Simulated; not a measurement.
# C₂H₄SSeSi: one molecule under many settings, part 2 of 2

Gaussian basis; the settings change from run to run. The steps go on from the part before.

## (7) PBE0-DH/def2-TZVPD

in.yaml reads:

```yaml
crystal:
  periodic: [false, false, false]
  atoms:
    - {symbol: S, position_ang: [0.451262, 2.205166, -0.207432]}
    - {symbol: C, position_ang: [0.308567, 0.465921, -0.174152]}
    - {symbol: C, position_ang: [1.238396, -0.392843, -0.621762]}
    - {symbol: Se, position_ang: [0.747995, -2.220512, -0.230928]}
    - {symbol: Si, position_ang: [-0.838852, -0.775903, 0.593205]}
    - {symbol: H, position_ang: [-0.858683, 2.476898, -0.320965]}
    - {symbol: H, position_ang: [2.175657, -0.169208, -1.123461]}
    - {symbol: H, position_ang: [-2.192579, -0.898213, -0.003601]}
    - {symbol: H, position_ang: [-0.943263, -0.737606, 2.071997]}
basis:
  gaussian: {orbitals: def2-TZVPD}
hamiltonian: {xc: {name: PBE0-DH}}
output: {forces: true}
```

Command:

```console
> dft run in.yaml --threads 4 --pin off --events-out ev --progress --plain --max-ram 10444MiB
```

What it wrote (excerpt; [...] marks lines left out):

```text
Functional definition: PBE0-DH
  name "PBE0-DH"
  cite "Brémond & Adamo, J. Chem. Phys. 135, 024106 (2011) doi:10.1063/1.3604569"
  cite "Perdew, Burke & Ernzerhof, Phys. Rev. Lett. 77, 3865 (1996) doi:10.1103/PhysRevLett.77.3865"
[...]
1677 factors; integrals over basis functions are off by at most 8.8e-4 eV
[...]
mean field -86178.17307538 eV, -3166.9894468563 hartree, gradient 5.2e-6 eV, S^2 0.000000; 0 other end points of the search recorded, 0 dependent functions left out
21 core orbitals not correlated: weight in the atoms' cores, before any rotation towards them, 1.000 or more for the frozen orbitals, at most 0.000 for the correlated occupied ones
reference -86178.17310915 eV, -3166.9894480974 hartree; 19, 19 occupied and 216, 216 virtual orbitals, 1677 factors
second order -29.48342220 eV of doubles, -0.00000000 eV of singles
[...]
Total energy: -86181.85853692 eV, -3167.1248850700 hartree
Atom 0 at     0.451262     2.205166    -0.207432 Å, force    -0.141306    -0.051495    -0.022142 eV/Å
Atom 1 at     0.308567     0.465921    -0.174152 Å, force     0.048199    -0.095556     0.001855 eV/Å
Atom 2 at     1.238396    -0.392843    -0.621762 Å, force    -0.052082     0.008215     0.032196 eV/Å
Atom 3 at     0.747995    -2.220512    -0.230928 Å, force    -0.054488     0.201654     0.014883 eV/Å
Atom 4 at    -0.838852    -0.775903     0.593205 Å, force     0.041505    -0.019886    -0.023676 eV/Å
Atom 5 at    -0.858683     2.476898    -0.320965 Å, force     0.147093    -0.027511     0.009471 eV/Å
Atom 6 at     2.175657    -0.169208    -1.123461 Å, force    -0.092900    -0.015406     0.048463 eV/Å
Atom 7 at    -2.192579    -0.898213    -0.003601 Å, force     0.093318     0.005295     0.037559 eV/Å
Atom 8 at    -0.943263    -0.737606     2.071997 Å, force     0.010660    -0.005311    -0.098608 eV/Å
Dipole moment:    -0.237549     0.101109     0.036311 e Å
```

Run time: 33 s. Hardware: 4 threads of Intel Xeon Platinum 8259CL at 2.50GHz, shared host; peak memory 0.98 GiB.

Largest force 0.209 eV/Å, dipole 1.25 D.

## (8) PBEsol/def2-SVPD

Edit in.yaml of step 7 so:

```diff
@@ -13,4 +13,4 @@
 basis:
-  gaussian: {orbitals: def2-TZVPD}
-hamiltonian: {xc: {name: PBE0-DH}}
+  gaussian: {orbitals: def2-SVPD}
+hamiltonian: {xc: {name: PBEsol}}
 output: {forces: true}
```

The command is unchanged.

What it wrote (excerpt; [...] marks lines left out):

```text
Functional definition: PBEsol
  name "PBEsol"
  cite "Perdew et al., Phys. Rev. Lett. 100, 136406 (2008) doi:10.1103/PhysRevLett.100.136406"
  cite "Perdew, Burke & Ernzerhof, Phys. Rev. Lett. 77, 3865 (1996) doi:10.1103/PhysRevLett.77.3865"
  parent pbesol
[...]
1543 factors; their error is unknown
[...]
mean field -86080.23206658 eV, -3163.3901811701 hartree, gradient 3.6e-5 eV, S^2 0.000000; 0 other end points of the search recorded, 0 dependent functions left out
[...]
reference -86080.23213403 eV, -3163.3901836486 hartree; 40, 40 occupied and 124, 124 virtual orbitals, 1543 factors
Total energy: -86080.23213403 eV, -3163.3901836486 hartree
Atom 0 at     0.451262     2.205166    -0.207432 Å, force     0.564507     0.214621     0.054264 eV/Å
Atom 1 at     0.308567     0.465921    -0.174152 Å, force    -0.560761     0.591832     0.223950 eV/Å
Atom 2 at     1.238396    -0.392843    -0.621762 Å, force     0.206532    -0.676775    -0.069359 eV/Å
Atom 3 at     0.747995    -2.220512    -0.230928 Å, force     0.163439    -0.349746    -0.067513 eV/Å
Atom 4 at    -0.838852    -0.775903     0.593205 Å, force    -0.075162     0.028573     0.025212 eV/Å
Atom 5 at    -0.858683     2.476898    -0.320965 Å, force    -0.566323     0.140784    -0.047722 eV/Å
Atom 6 at     2.175657    -0.169208    -1.123461 Å, force     0.586411     0.106438    -0.318729 eV/Å
Atom 7 at    -2.192579    -0.898213    -0.003601 Å, force    -0.322398    -0.050958    -0.165444 eV/Å
Atom 8 at    -0.943263    -0.737606     2.071997 Å, force     0.003754    -0.004769     0.365343 eV/Å
Dipole moment:    -0.235489     0.085333     0.037250 e Å
```

It took 3 s on 4 threads of Intel Xeon Platinum 8259CL at 2.50GHz, shared host.

Largest force 0.846 eV/Å, dipole 1.22 D.

## (9) LC-wPBE/pcseg-2

This run has multiplicity 3, coordinates scaled by 1.25, a grid of angular degree 47.

in.yaml reads:

```yaml
crystal:
  periodic: [false, false, false]
  atoms:
    - {symbol: S, position_ang: [0.564077, 2.756457, -0.259290]}
    - {symbol: C, position_ang: [0.385709, 0.582401, -0.217690]}
    - {symbol: C, position_ang: [1.547995, -0.491054, -0.777202]}
    - {symbol: Se, position_ang: [0.934994, -2.775640, -0.288659]}
    - {symbol: Si, position_ang: [-1.048565, -0.969879, 0.741507]}
    - {symbol: H, position_ang: [-1.073354, 3.096123, -0.401207]}
    - {symbol: H, position_ang: [2.719572, -0.211510, -1.404327]}
    - {symbol: H, position_ang: [-2.740724, -1.122766, -0.004501]}
    - {symbol: H, position_ang: [-1.179079, -0.922007, 2.589996]}
basis:
  gaussian: {orbitals: pcseg-2, final_grid: {core_spheres: 20, valence_spheres: 16, degree: 47}}
magnetization: {spin_polarized: true, initial_magnetization: 2}
hamiltonian: {xc: {name: LC-wPBE}}
output: {forces: true}
```

Launched as before.

What it wrote (excerpt; [...] marks lines left out):

```text
Functional definition: LC-wPBE
  name "LC-wPBE"
  cite "Vydrov & Scuseria, J. Chem. Phys. 125, 234109 (2006) doi:10.1063/1.2409292"
  cite "Heyd & Scuseria, J. Chem. Phys. 120, 7274 (2004) doi:10.1063/1.1668634"
  cite "Ernzerhof & Perdew, J. Chem. Phys. 109, 3313 (1998) doi:10.1063/1.476928"
  cite "Perdew, Burke & Ernzerhof, Phys. Rev. Lett. 77, 3865 (1996) doi:10.1103/PhysRevLett.77.3865"
  parent pbe
[...]
1406 factors; their error is unknown
394 factors; integrals over basis functions are off by at most 1.9e-4 eV
[...]
mean field -86175.77158724 eV, -3166.9011937950 hartree, gradient 2.3e-5 eV, S^2 2.439509; 6 other end points of the search recorded, 0 dependent functions left out
[...]
reference -86175.77158725 eV, -3166.9011937954 hartree; 41, 39 occupied and 186, 188 virtual orbitals, 1406 factors
Total energy: -86175.77158725 eV, -3166.9011937954 hartree
Atom 0 at     0.564077     2.756457    -0.259290 Å, force    -4.093848    -3.160024    -0.407211 eV/Å
Atom 1 at     0.385709     0.582401    -0.217690 Å, force     2.700046    -3.221754    -0.883582 eV/Å
Atom 2 at     1.547995    -0.491054    -0.777202 Å, force    -1.650328     2.752988     0.841794 eV/Å
Atom 3 at     0.934994    -2.775640    -0.288659 Å, force     1.356945     3.701267    -0.993625 eV/Å
Atom 4 at    -1.048565    -0.969879     0.741507 Å, force    -0.992134     1.229937     0.528538 eV/Å
Atom 5 at    -1.073354     3.096123    -0.401207 Å, force     4.206196    -1.137325     0.362814 eV/Å
Atom 6 at     2.719572    -0.211510    -1.404327 Å, force    -4.177942    -1.162567     2.241437 eV/Å
Atom 7 at    -2.740724    -1.122766    -0.004501 Å, force     2.578926     0.673409     1.258060 eV/Å
Atom 8 at    -1.179079    -0.922007     2.589996 Å, force     0.072140     0.324068    -2.948225 eV/Å
Dipole moment:     0.042849    -0.269924    -0.107994 e Å
```

Wall time 41 s (4 threads of Intel Xeon Platinum 8259CL at 2.50GHz, shared host); peak memory 1 GiB.

Largest force 5.188 eV/Å, dipole 1.41 D, ⟨S²⟩ 2.440. The spin excess of 0.44 shows a contaminated determinant.

## (10) wB97M-V/6-31G

Options: the search for lower states set to full.

in.yaml reads:

```yaml
crystal:
  periodic: [false, false, false]
  atoms:
    - {symbol: S, position_ang: [0.451262, 2.205166, -0.207432]}
    - {symbol: C, position_ang: [0.308567, 0.465921, -0.174152]}
    - {symbol: C, position_ang: [1.238396, -0.392843, -0.621762]}
    - {symbol: Se, position_ang: [0.747995, -2.220512, -0.230928]}
    - {symbol: Si, position_ang: [-0.838852, -0.775903, 0.593205]}
    - {symbol: H, position_ang: [-0.858683, 2.476898, -0.320965]}
    - {symbol: H, position_ang: [2.175657, -0.169208, -1.123461]}
    - {symbol: H, position_ang: [-2.192579, -0.898213, -0.003601]}
    - {symbol: H, position_ang: [-0.943263, -0.737606, 2.071997]}
basis:
  gaussian: {orbitals: 6-31G}
hamiltonian: {xc: {name: wB97M-V}}
scf: {lower_state_search: full}
```

Launched as before.

What it wrote (excerpt; [...] marks lines left out):

```text
Functional definition: wB97M-V
  name "wB97M-V"
  cite "Mardirossian & Head-Gordon, J. Chem. Phys. 144, 214110 (2016) doi:10.1063/1.4952647"
  cite "Becke, J. Chem. Phys. 107, 8554 (1997) doi:10.1063/1.475007"
  cite "Vydrov & Van Voorhis, J. Chem. Phys. 133, 244103 (2010) doi:10.1063/1.3521275"
  # Of w^i u^j: cxij and so on, Table III.
[...]
  gx(w, u) = 1 - cx + cx01*u + cx10*w
  gss(w, u) = css00 + css04*u^4 + css10*w + css20*w^2 + css43*w^4*u^3
  gos(w, u) = cos00 + cos10*w + (cos20 + cos21*u)*w^2 + (cos60 + cos61*u)*w^6
[...]
      + integral(e_c_pw_mod_opposite_spin*gos(b97_w_opposite, b97_u_opposite)) + vv10(b, c)
912 factors; integrals over basis functions are off by at most 3.0e-4 eV
294 factors; integrals over basis functions are off by at most 4.2e-6 eV
[...]
mean field -86181.84521629 eV, -3167.1243955461 hartree, gradient 8.2e-5 eV, S^2 0.000000; 0 other end points of the search recorded, 0 dependent functions left out
reference -86181.84525893 eV, -3167.1243971128 hartree; 40, 40 occupied and 41, 41 virtual orbitals, 912 factors
Total energy: -86181.84525893 eV, -3167.1243971128 hartree
```

It took 7 s on 4 threads of Intel Xeon Platinum 8259CL at 2.50GHz, shared host.

## (11) All runs side by side

| level | charge | multiplicity | geometry | functions | energy (eV) | time |
| --- | --- | --- | --- | --- | --- | --- |
| r2SCAN0/def2-SVP | 0 | 3 | relaxed | 116 | -86179.223 | 10 s |
| BHLYP/cc-pVTZ | 0 | 1 | relaxed | 227 | -86202.581 | 4.8 s |
| HSE06/def2-TZVPD | 0 | 3 | relaxed | 256 | -86181.733 | 86 s |
| rPW86-PBE/def2-mTZVPP | 1 | 2 | relaxed | 148 | -86239.912 | 4 s |
| HSE06/aug-cc-pVDZ | 0 | 1 | shaken, point charge | 172 | -86183.771 | 48 s |
| PBE0-DH/def2-TZVPD | 0 | 1 | relaxed | 256 | -86181.859 | 33 s |
| PBEsol/def2-SVPD | 0 | 1 | relaxed | 164 | -86080.232 | 3 s |
| LC-wPBE/pcseg-2 | 0 | 3 | scaled | 227 | -86175.772 | 41 s |
| wB97M-V/6-31G | 0 | 1 | relaxed | 81 | -86181.845 | 7 s |

## (12) Summary of results

This closing draws on all 2 parts.

| quantity | value |
| --- | --- |
| runs | 9 |
| quickest | PBEsol/def2-SVPD, 3 s |
| slowest | HSE06/def2-TZVPD, 86 s |
| spread of total energies, same state and geometry | 122.3 eV |
| dipole, same state and geometry | 1.22 to 1.25 D |

**Reading.** Run time spans a factor of 29, from PBEsol/def2-SVPD to HSE06/def2-TZVPD. The jobs differ in tasks and options as well as level. Total energies at one charge and spin differ by 122 eV between levels, so only differences within one level mean anything. At the PBE0-D4/def2-TZVP geometry and in the same state, runs without warnings or point charges leave forces up to 0.85 eV/Å (PBEsol/def2-SVPD).
